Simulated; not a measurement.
Runs of the program on K2CuBr2F2. It takes space group P4/mmm (No. 123, tetragonal). Conventional cell: a = 5.029 Å, b = 5.029 Å, c = 6.635 Å, α = 90.00°, β = 90.00°, γ = 90.00°. Br (site symmetry mmm) is surrounded by 2 Cu at 2.51 Å. Around Cu (site symmetry 4/mmm) lie 4 Br at 2.51 Å. K (site symmetry mmm) has 4 F at 2.51 Å as nearest neighbours. F (site symmetry 4/mmm) is surrounded by 4 K at 2.51 Å. F (site symmetry 4/mmm) has 4 K at 2.51 Å as nearest neighbours. The cell comes from a database or a generator and needn't be the stable form of this composition.

```csv
task,level,cutoff (eV),smearing,broadening,gap on the mesh (eV),pressure (GPa)
single point,PBEsol+D4,420,gaussian 0.05 eV,-,none,-1.7
single point,PBE,420,gaussian 0.1 eV,-,none,(a)
single point,PBEsol,420,gaussian 0.02 eV,-,none,-1.2
optical spectrum,r2SCAN,500,gaussian 0.1 eV,0.1 eV,none,-
```

Alike in all rows: potentials or basis built-in PAW; no spin polarisation; cell as given; k mesh 5 × 5 × 4.

Q: Estimate the missing entries.

A: (a) 0.9.

Caveats: an odd number of electrons without spin polarisation forces a metal; a magnetic or distorted state may lie lower; the run has no spin polarisation; semilocal functionals often make such compounds metallic where correlation or magnetic order opens a gap, which also shifts bond lengths; the PAW data sets come from PBE, with cores solved anew for the run's functional, which leaves a small shift of forces and pressure (some runs); pairwise dispersion overbinds metals, which lowers pressure and volume (some runs); spectra need much finer meshes, so this one isn't converged (some runs).

A k mesh can miss the band edges, and the runs leave out spin-orbit coupling on Br.

A gap of «none» marks a metal or a gap under the smearing width.

Cost: 4 timed runs behind this (inputs of 7 atoms) took 2.5 s to 4.3 min of wall time each, on 4 threads of Arm Neoverse V2. Of these: PBE single point, 2.5 s; PBEsol+D4 single point, 2.9 s; PBEsol single point, 3.9 s. Launch command: `dft run input.yaml --threads 4 --pin off --max-ram 11264MiB --backend cpu --events-out ev --progress --plain --runs-dir out`. The times give a sense of scale, and aren't a controlled comparison. The hosts were shared, and the program was a development build.
